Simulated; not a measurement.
# SrTiO3 (Pm-3m): the equilibrium volume

At what volume is SrTiO3 (Pm-3m) free of pressure?

Program: an electronic-structure code. Level of theory: DFT PBE, scalar-relativistic, plane waves, PAW. These are calculated values, not measurements.

4 further runs of the same task are left out: 4 set aside as unsound or not needed.

**1. Starting point**

The structure is cubic, space group Pm-3m (No. 221). The conventional cell has a = 3.913 Å, b = 3.913 Å, c = 3.913 Å, α = 90.00°, β = 90.00°, γ = 90.00°. Around Sr (site symmetry m-3m) lie 12 O at 2.77 Å. Ti (site symmetry m-3m) is surrounded by 6 O at 1.96 Å. O (site symmetry 4/mmm) is surrounded by 2 Ti at 1.96 Å and 4 Sr at 2.77 Å.

As a file:

```
Sr Ti O
1.0
     3.91270    0.00000    0.00000
     0.00000    3.91270    0.00000
     0.00000    0.00000    3.91270
Sr Ti O
1 1 3
Direct
  0.00000 0.00000 0.00000
  0.50000 0.50000 0.50000
  0.50000 0.00000 0.50000
  0.50000 0.50000 0.00000
  0.00000 0.50000 0.50000
```

**2. The first run (PBE, 6×6×6 mesh)**

Contents of input.yaml:

```yaml
crystal:
  lattice:
    - [3.91270131, 0.0, 0.0]
    - [0.0, 3.91270131, 0.0]
    - [0.0, 0.0, 3.91270131]
  atoms:
    - { symbol: Sr, position: [0.0, 0.0, 0.0] }
    - { symbol: Ti, position: [0.5, 0.5, 0.5] }
    - { symbol: O, position: [0.5, 0.0, 0.5] }
    - { symbol: O, position: [0.5, 0.5, 0.0] }
    - { symbol: O, position: [0.0, 0.5, 0.5] }
basis:
  ecutwfc: 420
kpoints:
  mp_grid: { grid: [6, 6, 6] }
hamiltonian:
  xc: pbe
scf:
  occupations: { method: gaussian, width: 0.1 }
output:
  forces: true
  stress: true
  eigenvalues: true
```

Launch:

```sh
dft run input.yaml --threads 8 --pin off --max-ram 16384MiB --backend cpu --events-out ev --progress --plain --runs-dir out
```

Output, cut to the lines that bear on the results:

```text
Warning: RAYON_NUM_THREADS=8 ignored (pool sized by the plan → 8); use --threads N
[...]
Pseudopotentials: kind: paw
Pseudopotential: Sr, paw, valence charge 10, recommended cutoff 420 eV (normal), Sr.paw
Pseudopotential: Ti, paw, valence charge 12, recommended cutoff 420 eV (normal), Ti.paw
Pseudopotential: O, paw, valence charge 6, recommended cutoff 420 eV (normal), O.paw
Functional definition: PBE
[...]
Crystal: 5 atoms, lattice volume = 59.900 Å³
Basis set: ecut = 420 eV, 1189 PW (Γ), exchange–correlation on 54×54×54 points (8 copies of the dense FFT grid, shifted against one another)
Bands: 25, of which v1, the nominal top of the filled ones, is band 20 counted from 1 (19 counted from 0)
Symmetry: 48 space group operations
Space group: Pm-3m (ITA 221), of the structure as read, at distance tolerance 3.9e-5 Å
k-points: 20 of 216
[...]
SCF iter   1: F=—  HF=-7754.473930 eV  |F-HF|=—  |Δ(HF+E_count)|=         —  Δρ=1.96e-3  dr2=1.30e-3  ethr=1.77e-3  ⟨swp⟩=6.7  Hψ=2558  notcnv=0
[...]
SCF iter   6: F=-7754.475754 eV  HF=-7754.475754 eV  |F-HF|=2.86e-8  |Δ(HF+E_count)|=   6.43e-8  Δρ=5.10e-6  dr2=3.72e-8  ethr=2.50e-10  ⟨swp⟩=9.2  Hψ=2463  notcnv=0
[...]
SCF converged after 6 iterations
Free energy (F): -7754.475754 eV
[...]
E sigma→0 (E₀):  -7754.475754 eV
Fermi energy:    10.848998 eV
[...]
--- Forces (eV/Å), atoms counted from 1 ---
  atom   1  Sr    -0.00000000     0.00000000    -0.00000000
  atom   2  Ti     0.00000000    -0.00000000    -0.00000000
  atom   3  O      0.00000000    -0.00000000     0.00000000
  atom   4  O      0.00000000     0.00000000     0.00000000
  atom   5  O      0.00000000     0.00000000     0.00000000
[...]
--- Stress (GPa, compression-positive) ---
        3.221024       0.000000       0.000000
        0.000000       3.221024       0.000000
        0.000000       0.000000       3.221024
  P = ⅓ Tr σ = 3.2210 GPa (32.210 kbar)
--- Band table (eV; the first three rows and the last of 20) ---
  k-point 0: bands = ["-46.5071", "-22.8204", "-22.7651", "-22.7651", "-22.7651", "-7.4850", "-6.5071", "-6.5071", "-4.8142", "-4.8142", "-4.8142", "7.1041", "7.1041", "7.1041", "8.7486", "8.7486", "8.7486", "9.5627", "9.5627", "9.5627", "11.7862", "11.7862", "11.7862", "14.2157", "14.2157"]
[...]
```

Run time: 0.41 s. Hardware: 8 threads of Arm Neoverse V2, shared host; peak memory 0.38 GiB.

Result: volume 11.980 Å³/atom, pressure 3.22 GPa, gap on the mesh 1.87 eV.

**3. Full relaxation**

Changes to input.yaml since step 2:

```diff
@@ -18,3 +18,3 @@
 scf:
-  occupations: { method: gaussian, width: 0.1 }
+  occupations: { method: gaussian, width: 0.02 }
 output:
@@ -23 +23,6 @@
   eigenvalues: true
+relax:
+  adjacent_minimum: "off"
+  f_tol: 0.005
+  max_steps: 80
+  cell: { stress_tol: 0.05 }
```

Launch:

```sh
dft run input.yaml --threads 8 --pin off --max-ram 16384MiB --backend cpu --events-out ev --progress --plain --runs-dir out
```

Output:

```text
Warning: RAYON_NUM_THREADS=8 ignored (pool sized by the plan → 8); use --threads N
Engine: dft, aarch64-unknown-linux-gnu
[... 5 set-up lines as earlier in the session ...]
  parameter kappa = 0.804
  parameter beta = 0.06672455060314922
  exchange = pbe_x(kappa = kappa, mu = beta*pi^2/3)
  correlation = pbe_c(beta = beta)
Crystal: 5 atoms, lattice volume = 59.900 Å³
Basis set: ecut = 420 eV, 1189 PW (Γ), exchange–correlation on 54×54×54 points (8 copies of the dense FFT grid, shifted against one another)
Bands: 25, of which v1, the nominal top of the filled ones, is band 20 counted from 1 (19 counted from 0)
[... 2 set-up lines as earlier in the session ...]
k-points: 20 of 216
Non-local potential: Sr, projectors of the file, l = 0: 3, l = 1: 2, l = 2: 2
Non-local potential: Ti, projectors of the file, l = 0: 3, l = 1: 2, l = 2: 3, l = 3: 1
Non-local potential: O, projectors of the file, l = 0: 2, l = 1: 2, l = 2: 1
PAW form: soft (Blöchl's): semilocal exchange-correlation on the pseudo side does not see the compensation charge
PAW one-centre angular grid: Sr, 110 points (default); XC on 64 Gauss nodes
PAW one-centre angular grid: Ti, 590 points (default); XC on 64 Gauss nodes
PAW one-centre angular grid: O, 110 points (default); XC on 64 Gauss nodes
Initial density: superposition of atomic densities (neutral atoms: chi_scale 0, normalization atom), corrected by the library's trained network
Initial wavefunctions: pseudopotential atomic-orbital guess
Functional: x = pbe(κ = 0.804, μ = 0.2195149727645171), c = pbe(β = 0.06672455060314922)
SCF iter   1: F=—  HF=-7754.473884 eV  |F-HF|=—  |Δ(HF+E_count)|=         —  Δρ=1.97e-3  dr2=1.32e-3  ethr=1.77e-3  ⟨swp⟩=7.5  Hψ=2666  notcnv=0
preconditioner: auto → Resta (q_TF=auto, 2.551 Å⁻¹)  ε∞=5.6  [insulator: Δε(μ)=1.857 eV  Ē_g=12.212 eV  σ=0.020 eV  W_gap=1.00  n_scr=18 (ndim 8)  ℏωp=26.3 eV  f_vac=0.000  D(μ)=0.00/eV (n_scr^D=0)  ε∞_Penn≈5.6]
SCF iter   2: F=—  HF=-7754.476244 eV  |F-HF|=—  |Δ(HF+E_count)|=   2.36e-3  Δρ=9.18e-4  dr2=2.16e-4  ethr=3.29e-6  ⟨swp⟩=3.4  Hψ=1124  notcnv=0  defer=9
SCF iter   3: F=—  HF=-7754.476365 eV  |F-HF|=—  |Δ(HF+E_count)|=   1.21e-4  Δρ=2.31e-4  dr2=1.95e-5  ethr=5.41e-7  ⟨swp⟩=2.5  Hψ=714  notcnv=0  defer=11
SCF iter   4: F=—  HF=-7754.475755 eV  |F-HF|=—  |Δ(HF+E_count)|=   6.10e-4  Δρ=6.46e-5  dr2=2.98e-6  ethr=4.87e-8  ⟨swp⟩=2.0  Hψ=874  notcnv=0  defer=10
SCF iter   5: F=—  HF=-7754.475754 eV  |F-HF|=—  |Δ(HF+E_count)|=   2.07e-7  Δρ=2.32e-5  dr2=4.55e-7  ethr=7.46e-9  ⟨swp⟩=1.9  Hψ=512  notcnv=0  defer=10
SCF iter   6: F=-7754.475754 eV  HF=-7754.475754 eV  |F-HF|=2.94e-8  |Δ(HF+E_count)|=   4.51e-8  Δρ=5.26e-6  dr2=3.81e-8  ethr=2.50e-10  ⟨swp⟩=8.6  Hψ=2272  notcnv=0
SCF 1 converged in 6 iterations: F = -7754.475754 eV  dr2 = 3.81e-8
relax step   1: F+E_penalty+E_count = -7754.47575427 eV  Δ(F+E_penalty+E_count) = +0.000e0 eV  max|allowed force component| = 1.419e-29 eV/Å  Δτ_max = 0.0000 Å  P = +3.221 GPa  Ω = 59.900 Å³  (6 SCF iters, dr2 threshold 1.00e-7 eV, accepted)
Crystal: 5 atoms, lattice volume = 60.876 Å³
Basis set: ecut = 420 eV, 1213 PW (Γ), exchange–correlation on 54×54×54 points (8 copies of the dense FFT grid, shifted against one another)
Initial density: handed on by an earlier stage of this run
Initial wavefunctions: those handed on with the density
iter 1 solved again at ethr=4.67e-6 eV; its pass at ethr=3.10e-3 eV (dr2=1.87e-3 eV) is discarded
SCF iter   1: F=—  HF=-7754.483637 eV  |F-HF|=—  |Δ(HF+E_count)|=         —  Δρ=2.09e-3  dr2=2.00e-3  ethr=4.67e-6  ⟨swp⟩=2.0  Hψ=2736  notcnv=0
preconditioner: auto → Resta (q_TF=auto, 2.544 Å⁻¹)  ε∞=5.6  [insulator: Δε(μ)=1.824 eV  Ē_g=12.105 eV  σ=0.020 eV  W_gap=1.00  n_scr=18 (ndim 8)  ℏωp=26.1 eV  f_vac=0.000  D(μ)=0.00/eV (n_scr^D=0)  ε∞_Penn≈5.6]
SCF iter   2: F=—  HF=-7754.483270 eV  |F-HF|=—  |Δ(HF+E_count)|=   3.67e-4  Δρ=6.69e-4  dr2=2.21e-4  ethr=4.67e-6  ⟨swp⟩=2.0  Hψ=785  notcnv=0
SCF iter   3: F=—  HF=-7754.482633 eV  |F-HF|=—  |Δ(HF+E_count)|=   6.37e-4  Δρ=2.43e-4  dr2=3.13e-5  ethr=5.53e-7  ⟨swp⟩=2.1  Hψ=757  notcnv=0
iter 4 did not close the SCF: its close was put off for the readings that it lacked (scf_convergence_deferred on its scf_iter line)
SCF iter   4: F=-7754.482641 eV  HF=-7754.482641 eV  |F-HF|=4.46e-7  |Δ(HF+E_count)|=   7.93e-6  Δρ=4.10e-5  dr2=4.34e-7  ethr=7.83e-8  ⟨swp⟩=3.0  Hψ=972  notcnv=0
iter 5 did not close the SCF: its close was put off for the readings that it lacked (scf_convergence_deferred on its scf_iter line)
SCF iter   5: F=-7754.482641 eV  HF=-7754.482641 eV  |F-HF|=3.94e-8  |Δ(HF+E_count)|=   5.17e-7  Δρ=7.90e-6  dr2=3.31e-8  ethr=1.09e-9  ⟨swp⟩=2.0  Hψ=759  notcnv=0
SCF iter   6: F=-7754.482641 eV  HF=-7754.482641 eV  |F-HF|=2.30e-9  |Δ(HF+E_count)|=   4.72e-8  Δρ=1.77e-6  dr2=2.30e-9  ethr=8.29e-11  ⟨swp⟩=2.0  Hψ=1700  notcnv=0
SCF 2 converged in 6 iterations: F = -7754.482641 eV  dr2 = 2.30e-9
relax step   2: F+E_penalty+E_count = -7754.48264131 eV  Δ(F+E_penalty+E_count) = -6.887e-3 eV  max|allowed force component| = 3.879e-30 eV/Å  Δτ_max = 0.0000 Å  P = +0.233 GPa  Ω = 60.876 Å³  energy of the carried Pulay correction = -3.511e-3 eV  (6 SCF iters, dr2 threshold 5.00e-7 eV, accepted)
Crystal: 5 atoms, lattice volume = 60.954 Å³
iter 1 solved again at ethr=2.95e-8 eV; its pass at ethr=3.10e-3 eV (dr2=1.18e-5 eV) is discarded
SCF iter   1: F=—  HF=-7754.483059 eV  |F-HF|=—  |Δ(HF+E_count)|=         —  Δρ=1.49e-4  dr2=9.73e-6  ethr=2.95e-8  ⟨swp⟩=2.0  Hψ=2594  notcnv=0
preconditioner: auto → Resta (q_TF=auto, 2.543 Å⁻¹)  ε∞=5.6  [insulator: Δε(μ)=1.839 eV  Ē_g=12.104 eV  σ=0.020 eV  W_gap=1.00  n_scr=18 (ndim 8)  ℏωp=26.1 eV  f_vac=0.000  D(μ)=0.00/eV (n_scr^D=0)  ε∞_Penn≈5.6]
SCF iter   2: F=—  HF=-7754.482423 eV  |F-HF|=—  |Δ(HF+E_count)|=   6.36e-4  Δρ=6.28e-5  dr2=1.93e-6  ethr=2.43e-8  ⟨swp⟩=2.0  Hψ=900  notcnv=0
SCF iter   3: F=—  HF=-7754.482422 eV  |F-HF|=—  |Δ(HF+E_count)|=   1.01e-7  Δρ=1.67e-5  dr2=1.44e-7  ethr=4.83e-9  ⟨swp⟩=2.6  Hψ=772  notcnv=0
iter 4 did not close the SCF: its close was put off for the readings that it lacked (scf_convergence_deferred on its scf_iter line)
SCF iter   4: F=-7754.482423 eV  HF=-7754.482423 eV  |F-HF|=2.01e-9  |Δ(HF+E_count)|=   4.46e-8  Δρ=5.27e-6  dr2=1.67e-8  ethr=3.60e-10  ⟨swp⟩=2.4  Hψ=756  notcnv=0
iter 5 did not close the SCF: its close was put off for the readings that it lacked (scf_convergence_deferred on its scf_iter line)
SCF iter   5: F=-7754.482423 eV  HF=-7754.482423 eV  |F-HF|=1.82e-11  |Δ(HF+E_count)|=   8.97e-9  Δρ=1.40e-6  dr2=7.40e-10  ethr=4.17e-11  ⟨swp⟩=2.0  Hψ=795  notcnv=0
SCF iter   6: F=-7754.482423 eV  HF=-7754.482423 eV  |F-HF|=3.64e-12  |Δ(HF+E_count)|=  3.04e-10  Δρ=3.36e-7  dr2=7.04e-11  ethr=1.85e-12  ⟨swp⟩=1.4  Hψ=1310  notcnv=0
SCF 3 converged in 6 iterations: F = -7754.482423 eV  dr2 = 7.04e-11
relax step   3: F+E_penalty+E_count = -7754.48242255 eV  Δ(F+E_penalty+E_count) = +2.188e-4 eV  max|allowed force component| = 2.186e-30 eV/Å  Δτ_max = 0.0000 Å  P = +0.006 GPa  Ω = 60.954 Å³  energy of the carried Pulay correction = -3.787e-3 eV  (6 SCF iters, dr2 threshold 1.36e-7 eV, accepted)
Initial wavefunctions: pseudopotential atomic-orbital guess (no wavefunctions were taken with the density)
iter 1 solved again at ethr=3.68e-7 eV; its pass at ethr=3.10e-3 eV (dr2=1.47e-4 eV) is discarded
SCF iter   1: F=—  HF=-7754.487072 eV  |F-HF|=—  |Δ(HF+E_count)|=         —  Δρ=2.93e-4  dr2=3.84e-6  ethr=3.68e-7  ⟨swp⟩=3.8  Hψ=4042  notcnv=0
preconditioner: auto → Resta (q_TF=auto, 2.543 Å⁻¹)  ε∞=5.6  [insulator: Δε(μ)=1.842 eV  Ē_g=12.105 eV  σ=0.020 eV  W_gap=1.00  n_scr=18 (ndim 8)  ℏωp=26.1 eV  f_vac=0.000  D(μ)=0.00/eV (n_scr^D=0)  ε∞_Penn≈5.6]
SCF iter   2: F=—  HF=-7754.486687 eV  |F-HF|=—  |Δ(HF+E_count)|=   3.85e-4  Δρ=1.43e-4  dr2=6.74e-7  ethr=9.61e-9  ⟨swp⟩=2.2  Hψ=906  notcnv=0
SCF iter   3: F=—  HF=-7754.486774 eV  |F-HF|=—  |Δ(HF+E_count)|=   8.71e-5  Δρ=4.17e-5  dr2=7.25e-8  ethr=1.69e-9  ⟨swp⟩=2.7  Hψ=814  notcnv=0
SCF iter   4: F=—  HF=-7754.486782 eV  |F-HF|=—  |Δ(HF+E_count)|=   7.34e-6  Δρ=1.50e-6  dr2=8.30e-10  ethr=1.81e-10  ⟨swp⟩=2.0  Hψ=800  notcnv=0
SCF iter   5: F=—  HF=-7754.486782 eV  |F-HF|=—  |Δ(HF+E_count)|=   5.11e-9  Δρ=4.39e-7  dr2=1.37e-10  ethr=2.08e-12  ⟨swp⟩=2.5  Hψ=805  notcnv=0
SCF iter   6: F=-7754.486782 eV  HF=-7754.486782 eV  |F-HF|=5.46e-12  |Δ(HF+E_count)|=  1.64e-11  Δρ=1.00e-7  dr2=4.86e-12  ethr=1.00e-12  ⟨swp⟩=4.7  Hψ=1815  notcnv=0
SCF 4 converged in 6 iterations: F = -7754.486782 eV  dr2 = 4.86e-12
relax step   4: F+E_penalty+E_count = -7754.48678168 eV  Δ(F+E_penalty+E_count) = -4.359e-3 eV  max|allowed force component| = 5.686e-30 eV/Å  Δτ_max = 0.0000 Å  P = +0.127 GPa  Ω = 60.954 Å³  stress off target by 1.27e-1 GPa  SCF on the basis re-selected at this cell (its energy is not comparable with the rows above)  (6 SCF iters)
basis re-selected at this cell: Δ(F+E_penalty+E_count) = -4.359e-3 eV, ΔP = +0.122 GPa vs the last step (what re-selecting the basis moved, of the pressure what is left beyond the Pulay correction that the steps carried, after the strain that the cell walked since its last selection, with what the two solves' SCF thresholds leave and, on support functions, any second-order correction that the steps lacked; it is no measure of the basis error at this ecutwfc). This SCF's stress stands 1.27e-1 GPa from its target on what of the cell is left free (relax.cell.stress_tol is 5.00e-2 GPa) and its largest allowed force component is 5.69e-30 eV/Å (relax.f_tol is 5.00e-3 eV/Å): not within both, so this SCF does not close the relaxation
Crystal: 5 atoms, lattice volume = 60.997 Å³
iter 1 solved again at ethr=8.16e-9 eV; its pass at ethr=3.10e-3 eV (dr2=3.26e-6 eV) is discarded
SCF iter   1: F=—  HF=-7754.487289 eV  |F-HF|=—  |Δ(HF+E_count)|=         —  Δρ=7.92e-5  dr2=2.59e-6  ethr=8.16e-9  ⟨swp⟩=2.0  Hψ=2597  notcnv=0
preconditioner: auto → Resta (q_TF=auto, 2.543 Å⁻¹)  ε∞=5.6  [insulator: Δε(μ)=1.840 eV  Ē_g=12.099 eV  σ=0.020 eV  W_gap=1.00  n_scr=18 (ndim 8)  ℏωp=26.0 eV  f_vac=0.000  D(μ)=0.00/eV (n_scr^D=0)  ε∞_Penn≈5.6]
SCF iter   2: F=—  HF=-7754.486645 eV  |F-HF|=—  |Δ(HF+E_count)|=   6.44e-4  Δρ=3.99e-5  dr2=7.70e-7  ethr=6.49e-9  ⟨swp⟩=2.2  Hψ=905  notcnv=0
SCF iter   3: F=—  HF=-7754.486645 eV  |F-HF|=—  |Δ(HF+E_count)|=   5.85e-8  Δρ=1.01e-5  dr2=5.06e-8  ethr=1.93e-9  ⟨swp⟩=2.3  Hψ=719  notcnv=0
iter 4 did not close the SCF: its close was put off for the readings that it lacked (scf_convergence_deferred on its scf_iter line)
SCF iter   4: F=-7754.486645 eV  HF=-7754.486645 eV  |F-HF|=3.37e-9  |Δ(HF+E_count)|=   9.05e-9  Δρ=4.59e-6  dr2=1.31e-8  ethr=1.27e-10  ⟨swp⟩=2.1  Hψ=700  notcnv=0
iter 5 did not close the SCF: its close was put off for the readings that it lacked (scf_convergence_deferred on its scf_iter line)
SCF iter   5: F=-7754.486645 eV  HF=-7754.486645 eV  |F-HF|=6.37e-11  |Δ(HF+E_count)|=   2.75e-9  Δρ=1.04e-6  dr2=3.13e-10  ethr=3.26e-11  ⟨swp⟩=2.2  Hψ=793  notcnv=0
SCF iter   6: F=-7754.486645 eV  HF=-7754.486645 eV  |F-HF|=0.00e0  |Δ(HF+E_count)|=  1.76e-10  Δρ=2.51e-7  dr2=3.31e-11  ethr=1.00e-12  ⟨swp⟩=1.9  Hψ=1359  notcnv=0
SCF 5 converged in 6 iterations: F = -7754.486645 eV  dr2 = 3.31e-11
relax step   5: F+E_penalty+E_count = -7754.48664542 eV  Δ(F+E_penalty+E_count) = +1.363e-4 eV  max|allowed force component| = 7.405e-29 eV/Å  Δτ_max = 0.0000 Å  P = +0.004 GPa  Ω = 60.997 Å³  energy of the carried Pulay correction = -1.540e-4 eV  (6 SCF iters, dr2 threshold 4.06e-8 eV, accepted)
iter 1 solved again at ethr=3.59e-7 eV; its pass at ethr=3.10e-3 eV (dr2=1.43e-4 eV) is discarded
SCF iter   1: F=—  HF=-7754.487685 eV  |F-HF|=—  |Δ(HF+E_count)|=         —  Δρ=3.77e-5  dr2=3.40e-7  ethr=3.59e-7  ⟨swp⟩=3.8  Hψ=4036  notcnv=0
preconditioner: auto → Resta (q_TF=auto, 2.543 Å⁻¹)  ε∞=5.6  [insulator: Δε(μ)=1.841 eV  Ē_g=12.100 eV  σ=0.020 eV  W_gap=1.00  n_scr=18 (ndim 8)  ℏωp=26.0 eV  f_vac=0.000  D(μ)=0.00/eV (n_scr^D=0)  ε∞_Penn≈5.6]
SCF iter   2: F=—  HF=-7754.487046 eV  |F-HF|=—  |Δ(HF+E_count)|=   6.39e-4  Δρ=1.58e-5  dr2=4.86e-8  ethr=8.50e-10  ⟨swp⟩=3.0  Hψ=1024  notcnv=0
SCF iter   3: F=—  HF=-7754.487047 eV  |F-HF|=—  |Δ(HF+E_count)|=   2.13e-7  Δρ=1.07e-5  dr2=2.26e-8  ethr=1.21e-10  ⟨swp⟩=1.0  Hψ=500  notcnv=0
SCF iter   4: F=—  HF=-7754.487047 eV  |F-HF|=—  |Δ(HF+E_count)|=   1.77e-7  Δρ=5.98e-7  dr2=1.51e-10  ethr=5.64e-11  ⟨swp⟩=2.1  Hψ=795  notcnv=0
SCF iter   5: F=—  HF=-7754.487047 eV  |F-HF|=—  |Δ(HF+E_count)|=  3.37e-11  Δρ=3.18e-7  dr2=5.40e-11  ethr=1.00e-12  ⟨swp⟩=1.4  Hψ=542  notcnv=0
SCF iter   6: F=-7754.487047 eV  HF=-7754.487047 eV  |F-HF|=1.82e-12  |Δ(HF+E_count)|=  2.82e-11  Δρ=1.28e-7  dr2=6.51e-12  ethr=1.00e-12  ⟨swp⟩=4.2  Hψ=1648  notcnv=0
SCF 6 converged in 6 iterations: F = -7754.487047 eV  dr2 = 6.51e-12
relax step   6: F+E_penalty+E_count = -7754.48704685 eV  Δ(F+E_penalty+E_count) = -4.014e-4 eV  max|allowed force component| = 5.448e-29 eV/Å  Δτ_max = 0.0000 Å  P = +0.006 GPa  Ω = 60.997 Å³  stress off target by 5.59e-3 GPa  SCF on the basis re-selected at this cell (its energy is not comparable with the rows above)  (6 SCF iters)
basis re-selected at this cell: Δ(F+E_penalty+E_count) = -4.014e-4 eV, ΔP = +0.002 GPa vs the last step (what re-selecting the basis moved, of the pressure what is left beyond the Pulay correction that the steps carried, after the strain that the cell walked since its last selection, with what the two solves' SCF thresholds leave and, on support functions, any second-order correction that the steps lacked; it is no measure of the basis error at this ecutwfc). This SCF's stress stands 5.59e-3 GPa from its target on what of the cell is left free (relax.cell.stress_tol is 5.00e-2 GPa) and its largest allowed force component is 5.45e-29 eV/Å (relax.f_tol is 5.00e-3 eV/Å): within both
SCF converged after 6 iterations
Free energy (F): -7754.487047 eV
Harris-Foulkes:  -7754.487047 eV  (|F-HF|=1.82e-12)
Internal energy: -7754.487047 eV  (E = F + TS)
E sigma→0 (E₀):  -7754.487047 eV
Fermi energy:    10.579628 eV
--- Per-component energies (eV) ---
  E_band       = -218.272165
  E_kinetic    = 1045.747594
  E_local      = -2414.608848  (includes V_loc(G=0)·N_el)
  E_nonlocal   = 347.836672
  E_hartree    = 844.074848
  E_xc         = -495.949614
  E_vxc        = -571.535972  (∫ρ·V_xc dr)
  E_paw        = -4213.381961  (= ΣΔE_a)
  E_vpaw       = -313.868727  (= ΣTr[D̂ρ^β])
  E_aug_tail   = 0.007474  (compensation charges beyond the density's cutoff)
  E_ewald      = -2868.213214
  E_smearing   = -0.000000  (= −TS)
  E_closure    = 0.000000  (closes the sum)
  Σ components = -7754.487047   (vs F -7754.487047, Δ=0.00e0)
--- Forces (eV/Å), atoms counted from 1 ---
  atom   1  Sr     0.00000000     0.00000000    -0.00000000
  atom   2  Ti    -0.00000000    -0.00000000     0.00000000
  atom   3  O     -0.00000000    -0.00000000     0.00000000
  atom   4  O     -0.00000000    -0.00000000     0.00000000
  atom   5  O     -0.00000000     0.00000000    -0.00000000
  max |Σ_I F_I| component: 1.48e-28 eV/Å
--- Stress (GPa, compression-positive) ---
        0.005589      -0.000000       0.000000
       -0.000000       0.005589       0.000000
        0.000000       0.000000       0.005589
  P = ⅓ Tr σ = 0.0056 GPa (0.056 kbar)
--- Band table (eV; the first three rows and the last of 20) ---
  k-point 0: bands = ["-46.8350", "-23.1298", "-23.0801", "-23.0801", "-23.0801", "-7.6713", "-6.7086", "-6.7086", "-5.1174", "-5.1174", "-5.1174", "6.8672", "6.8672", "6.8672", "8.5274", "8.5274", "8.5274", "9.3007", "9.3007", "9.3007", "11.5000", "11.5000", "11.5000", "13.8360", "13.8360"]
  k-point 1: bands = ["-46.8347", "-23.1637", "-23.0794", "-23.0794", "-23.0566", "-7.6859", "-6.7071", "-6.6995", "-5.1067", "-5.1067", "-4.9528", "6.5276", "6.8555", "6.8555", "8.2010", "8.2010", "8.3103", "8.5659", "9.1570", "9.1570", "11.5373", "12.0487", "12.0487", "13.8394", "14.5574"]
  k-point 2: bands = ["-46.8342", "-23.2097", "-23.0781", "-23.0781", "-23.0312", "-7.7964", "-6.6812", "-6.5479", "-5.0850", "-5.0850", "-4.6827", "5.8049", "6.8511", "6.8511", "7.5895", "7.6389", "7.6389", "7.9298", "8.9965", "8.9965", "11.6146", "12.9392", "12.9392", "13.8443", "15.5604"]
  k-point 19: bands = ["-46.8317", "-23.1373", "-23.1373", "-23.1373", "-23.0756", "-6.3861", "-6.3861", "-6.3861", "-5.3593", "-5.3593", "-5.3593", "5.0880", "5.5859", "5.5859", "6.0057", "6.0057", "6.0057", "9.6593", "9.6593", "9.6593", "13.9960", "13.9960", "13.9960", "16.5425", "16.5425"]
--- Relaxed structure (4 steps of the walk, 4 accepted, 2 SCFs on fresh bases) ---
  F+E_penalty+E_count = -7754.48704685 eV   max|allowed force component| = 5.448e-29 eV/Å   (the final SCF, on the basis selected at the relaxed cell)
  cell:  # Å, volume = 60.9971 Å³
    - [3.936435127773075, -1.8456828633711008e-33, 6.419766481290786e-34]
    - [-1.8456828633711008e-33, 3.936435127773075, -3.209883240645393e-35]
    - [3.851859888774472e-34, -3.209883240645393e-35, 3.936435127773075]
  atoms:
    - { symbol: Sr, position: [9.325359070547219e-37, -2.563672595991034e-38, 2.5636725968094407e-38] }
    - { symbol: Ti, position: [0.5000000000000001, 0.5000000000000001, 0.5000000000000001] }
    - { symbol: O, position: [0.5000000000000001, 1.025469038532645e-37, 0.5000000000000001] }
    - { symbol: O, position: [0.5000000000000001, 0.5000000000000001, -3.845508895083013e-38] }
    - { symbol: O, position: [-5.896446972333753e-37, 0.5000000000000001, 0.5000000000000001] }
```

Wall time 2.3 s (8 threads of Arm Neoverse V2, shared host); peak memory 0.4 GiB.

The steps of the relaxation:

| step | energy from step 1 (meV/atom) | largest force component (eV/Å) | pressure (GPa) | volume (Å³/atom) |
| --- | --- | --- | --- | --- |
| 1 | 0.0 | 0.000 | 3.22 | 11.980 |
| 2 | -1.4 | 0.000 | 0.23 | 12.175 |
| 3 | -1.3 | 0.000 | 0.01 | 12.191 |
| 4 | -2.2 | 0.000 | 0.13 | 12.191 |
| 5 | -2.2 | 0.000 | 0.00 | 12.199 |
| 6 | -2.3 | 0.000 | 0.01 | 12.199 |

Step 1 is the start. Step 4 repeats a cell on a basis chosen anew, so the energy can jump there without a move. Step 6 repeats the geometry before it on a plane-wave basis chosen anew for the final cell, which shifts the energy by -0.1 meV/atom. The run keeps the 48 symmetry operations that it found, so it can't reach a distortion that breaks them.

Read off: volume 12.199 Å³/atom, pressure 0.01 GPa, mesh gap 1.84 eV.

(Continued in part 2 of 2.)
